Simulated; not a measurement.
**CH6F2GeOSi: a spread of methods and bases**

Aim: run CH6F2GeOSi under a spread of inputs, and see what each costs and gives.

Computed with an electronic-structure code, Gaussian basis. Level: the settings change from run to run.

### 1 The relaxed structure

An earlier PBE0-D4 in a triple-zeta def2 set relaxation fixed the geometry.

SMILES `CO[Si](F)(F)[GeH3]`, 12 atoms, charge 0, spin multiplicity 1.

Atoms are counted from 1 here; the program's logs count them from 0.

Bond lengths: C1–O2 1.417 Å, C1–H7 1.093 Å, C1–H8 1.093 Å, C1–H9 1.090 Å, O2–Si3 1.613 Å, Si3–F4 1.593 Å, Si3–F5 1.593 Å, Si3–Ge6 2.363 Å, Ge6–H10 1.534 Å, Ge6–H11 1.535 Å, Ge6–H12 1.534 Å. Angles: O2–C1–H7 110.9°, O2–C1–H8 110.9°, O2–C1–H9 107.9°, H7–C1–H8 109.2°, H7–C1–H9 109.0°, H8–C1–H9 109.0°, C1–O2–Si3 127.3°, O2–Si3–F4 110.1°, O2–Si3–F5 110.0°, O2–Si3–Ge6 109.3°, F4–Si3–F5 104.3°, F4–Si3–Ge6 111.5°, F5–Si3–Ge6 111.5°, Si3–Ge6–H10 109.6°, Si3–Ge6–H11 109.9°, Si3–Ge6–H12 109.6°, H10–Ge6–H11 109.2°, H10–Ge6–H12 109.3° and more.

As a file:

```mol
CH6F2GeOSi
  3D, bonds by distance, orders not assigned

 12 11  0  0  0  0  0  0  0  0999 V2000
   -0.7831   -2.1590    0.3793 C   0  0
   -0.6689   -0.7763    0.0908 O   0  0
    0.6799    0.1080    0.0554 Si  0  0
    1.7129   -0.5129   -0.9860 F   0  0
    1.4298    0.0155    1.4576 F   0  0
    0.1361    2.3413   -0.4910 Ge  0  0
   -0.4126   -2.3804    1.3836 H   0  0
   -0.2272   -2.7565   -0.3481 H   0  0
   -1.8384   -2.4258    0.3243 H   0  0
   -0.5387    2.3852   -1.8681 H   0  0
    1.4107    3.1951   -0.5261 H   0  0
   -0.8236    2.9105    0.5621 H   0  0
  1  2  8  0
  2  3  8  0
  3  4  8  0
  3  5  8  0
  3  6  8  0
  1  7  8  0
  1  8  8  0
  1  9  8  0
  6 10  8  0
  6 11  8  0
  6 12  8  0
M  END
```

### 2 PBE0/aug-cc-pVDZ

Input file in.yaml:

```yaml
crystal:
  periodic: [false, false, false]
  atoms:
    - {symbol: C, position_ang: [-0.783059, -2.159008, 0.379255]}
    - {symbol: O, position_ang: [-0.668915, -0.776291, 0.090768]}
    - {symbol: Si, position_ang: [0.679908, 0.108009, 0.055413]}
    - {symbol: F, position_ang: [1.712906, -0.512859, -0.985951]}
    - {symbol: F, position_ang: [1.429755, 0.015470, 1.457634]}
    - {symbol: Ge, position_ang: [0.136050, 2.341258, -0.490971]}
    - {symbol: H, position_ang: [-0.412559, -2.380421, 1.383610]}
    - {symbol: H, position_ang: [-0.227241, -2.756498, -0.348104]}
    - {symbol: H, position_ang: [-1.838437, -2.425758, 0.324314]}
    - {symbol: H, position_ang: [-0.538738, 2.385185, -1.868108]}
    - {symbol: H, position_ang: [1.410719, 3.195064, -0.526117]}
    - {symbol: H, position_ang: [-0.823590, 2.910451, 0.562057]}
basis:
  gaussian: {orbitals: aug-cc-pVDZ}
hamiltonian: {xc: {name: PBE0}}
output: {forces: true}
```

Run with:

```console
$ dft run in.yaml --threads 4 --pin off --events-out ev --progress --plain --max-ram 11315MiB
```

What it wrote:

```text
Functional definition: PBE0
  name "PBE0"
  cite "Adamo & Barone, J. Chem. Phys. 110, 6158 (1999) doi:10.1063/1.478522"
  cite "Perdew, Burke & Ernzerhof, Phys. Rev. Lett. 77, 3865 (1996) doi:10.1103/PhysRevLett.77.3865"
  parent pbe
  parameter a = 0.25
  parameter kappa = 0.804
  parameter beta = 0.06672455060314922
  exchange = (1 - a)*pbe_x(kappa = kappa, mu = beta*pi^2/3) + a*exact_x
  correlation = pbe_c(beta = beta)
2065 factors; integrals over basis functions are off by at most 6.5e-4 eV
mean field evaluation 1: about -72989.4968 eV, gradient 6.3e1 eV
mean field evaluation 2: about -72981.9828 eV, gradient 9.1e1 eV
mean field evaluation 4: about -72996.5116 eV, gradient 4.3e0 eV
mean field evaluation 8: about -72996.5970 eV, gradient 3.8e-1 eV
mean field evaluation 16: about -72996.5972 eV, gradient 6.9e-5 eV
mean field -72996.59723168 eV, -2682.5754693937 hartree, gradient 2.8e-5 eV, S^2 0.000000; 0 other end points of the search recorded, 0 dependent functions left out
the calculation of the forces begins
reference -72996.59729062 eV, -2682.5754715596 hartree; 42, 42 occupied and 167, 167 virtual orbitals, 2065 factors
Total energy: -72996.59729062 eV, -2682.5754715596 hartree
Atom 0 at    -0.783059    -2.159008     0.379255 Å, force     0.072125     0.029933     0.001758 eV/Å
Atom 1 at    -0.668915    -0.776291     0.090768 Å, force    -1.234443    -0.600523    -0.012670 eV/Å
Atom 2 at     0.679908     0.108009     0.055413 Å, force    -0.583286     1.444333    -0.380179 eV/Å
Atom 3 at     1.712906    -0.512859    -0.985951 Å, force     1.030790    -0.624164    -0.989046 eV/Å
Atom 4 at     1.429755     0.015470     1.457634 Å, force     0.758917    -0.116742     1.356239 eV/Å
Atom 5 at     0.136050     2.341258    -0.490971 Å, force    -0.010508     0.050116    -0.011989 eV/Å
Atom 6 at    -0.412559    -2.380421     1.383610 Å, force     0.066773    -0.041174     0.196365 eV/Å
Atom 7 at    -0.227241    -2.756498    -0.348104 Å, force     0.103804    -0.115046    -0.144152 eV/Å
Atom 8 at    -1.838437    -2.425758     0.324314 Å, force    -0.201947    -0.038365    -0.013569 eV/Å
Atom 9 at    -0.538738     2.385185    -1.868108 Å, force    -0.022380    -0.011396    -0.049879 eV/Å
Atom 10 at     1.410719     3.195064    -0.526117 Å, force     0.053483     0.014085     0.003166 eV/Å
Atom 11 at    -0.823590     2.910451     0.562057 Å, force    -0.033328     0.008943     0.043955 eV/Å
Dipole moment:    -0.277322    -0.078578    -0.014523 e Å
```

It took 8 s on 4 threads of Arm Neoverse V1, shared host; peak memory 0.81 GiB.

Largest force 1.603 eV/Å, dipole 1.39 D.

### 3 r2SCAN0/def2-SVP

This run has a grid of angular degree 11, the search for lower states set to off.

Edit in.yaml of step 2 so:

```diff
@@ -16,4 +16,4 @@
 basis:
-  gaussian: {orbitals: aug-cc-pVDZ}
-hamiltonian: {xc: {name: PBE0}}
-output: {forces: true}
+  gaussian: {orbitals: def2-SVP, final_grid: {core_spheres: 5, valence_spheres: 4, degree: 11}}
+hamiltonian: {xc: {name: r2SCAN0}}
+scf: {lower_state_search: off}
```

The command is unchanged.

What it wrote:

```text
Functional definition: r2SCAN0
  name "r2SCAN0"
  cite "Bursch, Neugebauer, Ehlert & Grimme, J. Chem. Phys. 156, 134105 (2022) doi:10.1063/5.0086040"
  cite "Furness, Kaplan, Ning, Perdew & Sun, J. Phys. Chem. Lett. 11, 8208 (2020) doi:10.1021/acs.jpclett.0c02405"
  cite "Furness, Kaplan, Ning, Perdew & Sun, J. Phys. Chem. Lett. 11, 9248 (2020) doi:10.1021/acs.jpclett.0c03077"
  parent r2scan
  parameter a = 0.25
  parameter k0 = 0.174
  parameter k1 = 0.065
  parameter a1 = 4.9479
  exchange = (1 - a)*r2scan_x(k0 = k0, k1 = k1, a1 = a1) + a*exact_x
  correlation = r2scan_c
these checks for a lower state are left out or cut short: stability, starts, cluster_reference, orbital_swaps, neighbouring_geometries, increment
1316 factors; integrals over basis functions are off by at most 1.5e-3 eV
mean field evaluation 1: about -72988.1275 eV, gradient 5.3e1 eV
mean field evaluation 2: about -72985.4418 eV, gradient 6.6e1 eV
mean field evaluation 4: about -72992.8361 eV, gradient 2.3e0 eV
mean field evaluation 8: about -72992.9580 eV, gradient 1.5e-1 eV
mean field evaluation 16: about -72992.9581 eV, gradient 4.1e-5 eV
mean field -72992.95805678 eV, -2682.4417321828 hartree, gradient 3.4e-6 eV, S^2 0.000000; 0 other end points of the search recorded, 0 dependent functions left out
reference -72992.95806096 eV, -2682.4417323363 hartree; 42, 42 occupied and 94, 94 virtual orbitals, 1316 factors
Total energy: -72992.95806096 eV, -2682.4417323363 hartree
Checks for a lower state left out: stability, starts, cluster_reference, orbital_swaps, neighbouring_geometries, increment
```

Run time: 1.5 s. Hardware: 4 threads of Arm Neoverse V1, shared host.

### 4 B3LYP5/def2-TZVPP

This run has the search for lower states set to light.

Edit in.yaml of step 3 so:

```diff
@@ -16,4 +16,4 @@
 basis:
-  gaussian: {orbitals: def2-SVP, final_grid: {core_spheres: 5, valence_spheres: 4, degree: 11}}
-hamiltonian: {xc: {name: r2SCAN0}}
-scf: {lower_state_search: off}
+  gaussian: {orbitals: def2-TZVPP}
+hamiltonian: {xc: {name: B3LYP5}}
+scf: {lower_state_search: light}
```

Same command.

What it wrote:

```text
Functional definition: B3LYP5
  name "B3LYP5"
  cite "Stephens, Devlin, Chabalowski & Frisch, J. Phys. Chem. 98, 11623 (1994) doi:10.1021/j100096a001"
  cite "Becke, Phys. Rev. A 38, 3098 (1988) doi:10.1103/PhysRevA.38.3098"
  cite "Lee, Yang & Parr, Phys. Rev. B 37, 785 (1988) doi:10.1103/PhysRevB.37.785"
  cite "Vosko, Wilk & Nusair, Can. J. Phys. 58, 1200 (1980) doi:10.1139/p80-159"
  parameter a0 = 0.2
  parameter ax = 0.72
  parameter ac = 0.81
  exchange = (1 - a0 - ax)*slater_x + ax*b88_x + a0*exact_x
  correlation = (1 - ac)*vwn5_c + ac*lyp_c
1677 factors; their error is unknown
mean field evaluation 1: about -73005.1726 eV, gradient 7.2e1 eV
mean field evaluation 2: about -72992.5873 eV, gradient 1.1e2 eV
mean field evaluation 4: about -73013.3092 eV, gradient 5.9e0 eV
mean field evaluation 8: about -73013.5981 eV, gradient 3.8e-1 eV
mean field evaluation 16: about -73013.5983 eV, gradient 6.3e-5 eV
mean field -73013.59830662 eV, -2683.2002473739 hartree, gradient 6.3e-5 eV, S^2 0.000000; 0 other end points of the search recorded, 0 dependent functions left out
reference -73013.59861638 eV, -2683.2002587574 hartree; 42, 42 occupied and 256, 256 virtual orbitals, 1677 factors
Total energy: -73013.59861638 eV, -2683.2002587574 hartree
```

It took 4.9 s on 4 threads of Arm Neoverse V1, shared host; peak memory 0.77 GiB.

### 5 BHLYP/def2-SVPD

This run has unrestricted orbitals, density fitting with def2-universal-jkfit, finite nuclei, the search for lower states set to off.

Edit in.yaml of step 4 so:

```diff
@@ -16,4 +16,6 @@
 basis:
-  gaussian: {orbitals: def2-TZVPP}
-hamiltonian: {xc: {name: B3LYP5}}
-scf: {lower_state_search: light}
+  gaussian: {orbitals: def2-SVPD, fitting: {mean_field: def2-universal-jkfit}, nuclear_model: gaussian}
+magnetization: {spin_polarized: true, initial_magnetization: 0}
+hamiltonian: {xc: {name: BHLYP}}
+scf: {lower_state_search: off}
+output: {forces: true}
```

Launched as before.

What it wrote:

```text
Functional definition: BHLYP
  name "BHLYP"
  cite "Becke, J. Chem. Phys. 98, 1372 (1993) doi:10.1063/1.464304"
  cite "Becke, Phys. Rev. A 38, 3098 (1988) doi:10.1103/PhysRevA.38.3098"
  cite "Lee, Yang & Parr, Phys. Rev. B 37, 785 (1988) doi:10.1103/PhysRevB.37.785"
  parameter a = 0.5
  exchange = (1 - a)*b88_x + a*exact_x
  correlation = lyp_c
these checks for a lower state are left out or cut short: stability, starts, cluster_reference, orbital_swaps, neighbouring_geometries, increment
808 factors; integrals over basis functions are off by at most 3.5e-1 eV
mean field evaluation 1: about -72990.6875 eV, gradient 3.9e1 eV
mean field evaluation 2: about -72989.6831 eV, gradient 4.4e1 eV
mean field evaluation 4: about -72995.7795 eV, gradient 1.5e0 eV
mean field evaluation 8: about -72995.7888 eV, gradient 9.9e-3 eV
mean field evaluation 16: about -72995.7888 eV, gradient 4.2e-6 eV
mean field -72995.78879270 eV, -2682.5457598088 hartree, gradient 4.2e-6 eV, S^2 0.000000; 0 other end points of the search recorded, 0 dependent functions left out
the calculation of the forces begins
reference -72995.78900996 eV, -2682.5457677932 hartree; 42, 42 occupied and 157, 157 virtual orbitals, 808 factors
Total energy: -72995.78900996 eV, -2682.5457677932 hartree
Atom 0 at    -0.783059    -2.159008     0.379255 Å, force    -0.090931     0.096115    -0.031615 eV/Å
Atom 1 at    -0.668915    -0.776291     0.090768 Å, force    -0.263844    -0.600041     0.100336 eV/Å
Atom 2 at     0.679908     0.108009     0.055413 Å, force    -0.674318     0.858388    -0.263982 eV/Å
Atom 3 at     1.712906    -0.512859    -0.985951 Å, force     0.562348    -0.389077    -0.517936 eV/Å
Atom 4 at     1.429755     0.015470     1.457634 Å, force     0.416415    -0.116643     0.740369 eV/Å
Atom 5 at     0.136050     2.341258    -0.490971 Å, force    -0.000345     0.172922    -0.037402 eV/Å
Atom 6 at    -0.412559    -2.380421     1.383610 Å, force    -0.010410     0.036649    -0.043260 eV/Å
Atom 7 at    -0.227241    -2.756498    -0.348104 Å, force    -0.017033     0.050435     0.021602 eV/Å
Atom 8 at    -1.838437    -2.425758     0.324314 Å, force     0.052193     0.013856     0.002300 eV/Å
Atom 9 at    -0.538738     2.385185    -1.868108 Å, force     0.048561    -0.014140     0.097353 eV/Å
Atom 10 at     1.410719     3.195064    -0.526117 Å, force    -0.090829    -0.058262     0.001898 eV/Å
Atom 11 at    -0.823590     2.910451     0.562057 Å, force     0.068194    -0.050202    -0.069663 eV/Å
Dipole moment:    -0.292227    -0.094766    -0.012700 e Å
Checks for a lower state left out: stability, starts, cluster_reference, orbital_swaps, neighbouring_geometries, increment
```

It took 4.3 s on 4 threads of Arm Neoverse V1, shared host.

Largest force 1.123 eV/Å, dipole 1.48 D, ⟨S²⟩ 0.000.

### 6 LC-wPBE/6-31G*

Set apart from the defaults: atoms shaken by 0.15 Å, a point charge of 0.50 e beside it, relativity set to scalar.

Input file in.yaml:

```yaml
crystal:
  periodic: [false, false, false]
  atoms:
    - {symbol: C, position_ang: [-0.886971, -2.142179, 0.311471]}
    - {symbol: O, position_ang: [-0.469035, -1.093149, 0.128318]}
    - {symbol: Si, position_ang: [0.517168, -0.056768, -0.084863]}
    - {symbol: F, position_ang: [1.753010, -0.447973, -0.862881]}
    - {symbol: F, position_ang: [1.359812, -0.090555, 1.478031]}
    - {symbol: Ge, position_ang: [0.044235, 2.123297, -0.417982]}
    - {symbol: H, position_ang: [-0.425444, -2.381962, 1.312398]}
    - {symbol: H, position_ang: [-0.232773, -2.850425, -0.434883]}
    - {symbol: H, position_ang: [-1.602891, -2.367384, 0.165411]}
    - {symbol: H, position_ang: [-0.609666, 2.288497, -1.652543]}
    - {symbol: H, position_ang: [1.443667, 3.237042, -0.573309]}
    - {symbol: H, position_ang: [-0.725427, 2.554968, 0.418293]}
basis:
  gaussian: {orbitals: "6-31G*", point_charges: [{charge: 0.50, position_ang: [5.333, 0.157, -0.550]}]}
hamiltonian: {xc: {name: LC-wPBE}, pseudopotentials: {relativity: scalar}}
```

Launched as before.

What it wrote:

```text
Functional definition: LC-wPBE
  name "LC-wPBE"
  cite "Vydrov & Scuseria, J. Chem. Phys. 125, 234109 (2006) doi:10.1063/1.2409292"
  cite "Heyd & Scuseria, J. Chem. Phys. 120, 7274 (2004) doi:10.1063/1.1668634"
  cite "Ernzerhof & Perdew, J. Chem. Phys. 109, 3313 (1998) doi:10.1063/1.476928"
  cite "Perdew, Burke & Ernzerhof, Phys. Rev. Lett. 77, 3865 (1996) doi:10.1103/PhysRevLett.77.3865"
  parent pbe
  parameter omega = 0.4/bohr
  exchange = pbe_x_sr(omega) + exact_x_lr(omega)
  correlation = pbe_c
1391 factors; their error is unknown
450 factors; integrals over basis functions are off by at most 1.4e-5 eV
mean field evaluation 1: about -73471.0107 eV, gradient 5.8e1 eV
mean field evaluation 2: about -73471.8341 eV, gradient 5.8e1 eV
mean field evaluation 4: about -73476.6403 eV, gradient 2.1e0 eV
mean field evaluation 8: about -73476.6458 eV, gradient 3.5e-2 eV
mean field evaluation 16: about -73476.5677 eV, gradient 9.5e-5 eV
mean field -73476.56767641 eV, -2700.2140579019 hartree, gradient 1.5e-5 eV, S^2 0.000000; 0 other end points of the search recorded, 0 dependent functions left out
reference -73476.56767642 eV, -2700.2140579021 hartree; 42, 42 occupied and 84, 84 virtual orbitals, 1391 factors
Total energy: -73476.56767642 eV, -2700.2140579021 hartree
Relativity: scalar
```

Run time: 2.2 s. Hardware: 4 threads of Arm Neoverse V1, shared host.

### 7 rPW86-PBE/def2-mTZVP

Set apart from the defaults: rVV10 dispersion.

Input file in.yaml:

```yaml
crystal:
  periodic: [false, false, false]
  atoms:
    - {symbol: C, position_ang: [-0.783059, -2.159008, 0.379255]}
    - {symbol: O, position_ang: [-0.668915, -0.776291, 0.090768]}
    - {symbol: Si, position_ang: [0.679908, 0.108009, 0.055413]}
    - {symbol: F, position_ang: [1.712906, -0.512859, -0.985951]}
    - {symbol: F, position_ang: [1.429755, 0.015470, 1.457634]}
    - {symbol: Ge, position_ang: [0.136050, 2.341258, -0.490971]}
    - {symbol: H, position_ang: [-0.412559, -2.380421, 1.383610]}
    - {symbol: H, position_ang: [-0.227241, -2.756498, -0.348104]}
    - {symbol: H, position_ang: [-1.838437, -2.425758, 0.324314]}
    - {symbol: H, position_ang: [-0.538738, 2.385185, -1.868108]}
    - {symbol: H, position_ang: [1.410719, 3.195064, -0.526117]}
    - {symbol: H, position_ang: [-0.823590, 2.910451, 0.562057]}
basis:
  gaussian: {orbitals: def2-mTZVP}
hamiltonian: {xc: {name: rPW86-PBE}, dispersion: rvv10}
output: {forces: true}
```

Launched as before.

What it wrote:

```text
Functional definition: rPW86-PBE+rVV10
  name "rPW86-PBE+rVV10"
  cite "Murray, Lee & Langreth, J. Chem. Theory Comput. 5, 2754 (2009) doi:10.1021/ct900365q"
  cite "Perdew, Burke & Ernzerhof, Phys. Rev. Lett. 77, 3865 (1996) doi:10.1103/PhysRevLett.77.3865"
  cite "Vydrov & Van Voorhis, J. Chem. Phys. 133, 244103 (2010) doi:10.1063/1.3521275"
  cite "Sabatini, Gorni & de Gironcoli, Phys. Rev. B 87, 041108(R) (2013) doi:10.1103/PhysRevB.87.041108"
  parent "pbe"
  exchange = rpw86_x
  correlation = pbe_c + rvv10(6.3, 0.0093)
1443 factors; their error is unknown
mean field evaluation 1: about -73044.2257 eV, gradient 8.6e1 eV
mean field evaluation 2: about -73001.5022 eV, gradient 1.7e2 eV
mean field evaluation 4: about -73055.4773 eV, gradient 1.5e1 eV
mean field evaluation 8: about -73055.8291 eV, gradient 2.8e-1 eV
mean field evaluation 16: about -73055.7892 eV, gradient 3.1e-3 eV
mean field -73055.78916321 eV, -2684.7507327555 hartree, gradient 3.3e-5 eV, S^2 0.000000; 0 other end points of the search recorded, 0 dependent functions left out
the calculation of the forces begins
reference -73055.78929287 eV, -2684.7507375205 hartree; 42, 42 occupied and 115, 115 virtual orbitals, 1443 factors
Total energy: -73055.78929287 eV, -2684.7507375205 hartree
Atom 0 at    -0.783059    -2.159008     0.379255 Å, force    -0.051677    -0.623360     0.129740 eV/Å
Atom 1 at    -0.668915    -0.776291     0.090768 Å, force    -0.764704     0.352702    -0.165686 eV/Å
Atom 2 at     0.679908     0.108009     0.055413 Å, force    -0.506364     0.900513    -0.253734 eV/Å
Atom 3 at     1.712906    -0.512859    -0.985951 Å, force     0.811373    -0.468811    -0.821793 eV/Å
Atom 4 at     1.429755     0.015470     1.457634 Å, force     0.589043    -0.053736     1.096786 eV/Å
Atom 5 at     0.136050     2.341258    -0.490971 Å, force     0.008772    -0.078881     0.018135 eV/Å
Atom 6 at    -0.412559    -2.380421     1.383610 Å, force     0.048712    -0.071349     0.160622 eV/Å
Atom 7 at    -0.227241    -2.756498    -0.348104 Å, force     0.077309    -0.128659    -0.103415 eV/Å
Atom 8 at    -1.838437    -2.425758     0.324314 Å, force    -0.154891    -0.066273    -0.002518 eV/Å
Atom 9 at    -0.538738     2.385185    -1.868108 Å, force    -0.095189     0.020649    -0.192795 eV/Å
Atom 10 at     1.410719     3.195064    -0.526117 Å, force     0.171953     0.124295    -0.006772 eV/Å
Atom 11 at    -0.823590     2.910451     0.562057 Å, force    -0.134337     0.092910     0.141430 eV/Å
Dipole moment:    -0.276609    -0.110595    -0.007505 e Å
```

Run time: 8.5 s. Hardware: 4 threads of Arm Neoverse V1, shared host.

Largest force 1.246 eV/Å, dipole 1.43 D.

### 8 B97M-V/aug-cc-pVTZ

Options: charge +1, multiplicity 2, restricted open-shell orbitals.

Edit in.yaml of step 7 so:

```diff
@@ -16,4 +16,5 @@
 basis:
-  gaussian: {orbitals: def2-mTZVP}
-hamiltonian: {xc: {name: rPW86-PBE}, dispersion: rvv10}
-output: {forces: true}
+  gaussian: {orbitals: aug-cc-pVTZ}
+total_charge: 1
+magnetization: {spin_polarized: false, initial_magnetization: 1}
+hamiltonian: {xc: {name: B97M-V}}
```

Same command.

What it wrote:

```text
Functional definition: B97M-V
  name "B97M-V"
  cite "Mardirossian & Head-Gordon, J. Chem. Phys. 142, 074111 (2015) doi:10.1063/1.4907719"
  cite "Becke, J. Chem. Phys. 107, 8554 (1997) doi:10.1063/1.475007"
  cite "Vydrov & Van Voorhis, J. Chem. Phys. 133, 244103 (2010) doi:10.1063/1.3521275"
  # Of w^i u^j: cxij and so on, Table III.
  parameter cx00 = 1.000
  parameter cx01 = 1.308
  parameter cx02 = 1.901
  parameter cx10 = 0.416
  parameter cx11 = 3.070
  parameter css00 = 1.000
  parameter css02 = -1.855
  parameter css10 = -5.668
  parameter css32 = -20.497
  parameter css42 = -20.364
  parameter cos00 = 1.000
  parameter cos01 = 1.573
  parameter cos03 = -6.298
  parameter cos10 = 2.535
  parameter cos32 = -6.427
  parameter b = 6.0
  parameter c = 0.01
  gx(w, u) = cx00 + cx01*u + cx02*u^2 + (cx10 + cx11*u)*w
  gss(w, u) = css00 + css02*u^2 + css10*w + (css32*w^3 + css42*w^4)*u^2
  gos(w, u) = cos00 + cos01*u + cos03*u^3 + cos10*w + cos32*w^3*u^2
  exchange = spin_sum(e_x_unif_s*gx(b97_w, b97_u_x))
  correlation = spin_sum(e_c_pw_mod_same_spin*gss(b97_w, b97_u_same))
      + integral(e_c_pw_mod_opposite_spin*gos(b97_w_opposite, b97_u_opposite)) + vv10(b, c)
1981 factors; their error is unknown
mean field evaluation 1: about -72974.7567 eV, gradient 1.0e2 eV
mean field evaluation 2: about -72709.7960 eV, gradient 2.9e2 eV
mean field evaluation 4: about -72986.3690 eV, gradient 6.0e1 eV
mean field evaluation 8: about -72994.3881 eV, gradient 1.5e1 eV
mean field evaluation 16: about -72995.2440 eV, gradient 5.5e-1 eV
mean field evaluation 32: about -72993.5279 eV, gradient 1.4e1 eV
mean field evaluation 64: about -72994.9874 eV, gradient 4.2e0 eV
mean field evaluation 96: about -72994.4333 eV, gradient 5.7e0 eV
mean field -72995.25729345 eV, -2682.5262275718 hartree, gradient 1.0e-5 eV, S^2 0.750000; 12 other end points of the search recorded, 0 dependent functions left out
reference -72995.25738176 eV, -2682.5262308173 hartree; 42, 41 occupied and 389, 390 virtual orbitals, 1981 factors
Total energy: -72995.25738176 eV, -2682.5262308173 hartree
```

It took 4.2 min on 4 threads of Arm Neoverse V1, shared host; peak memory 1.9 GiB.

[end of part 1 of 2]
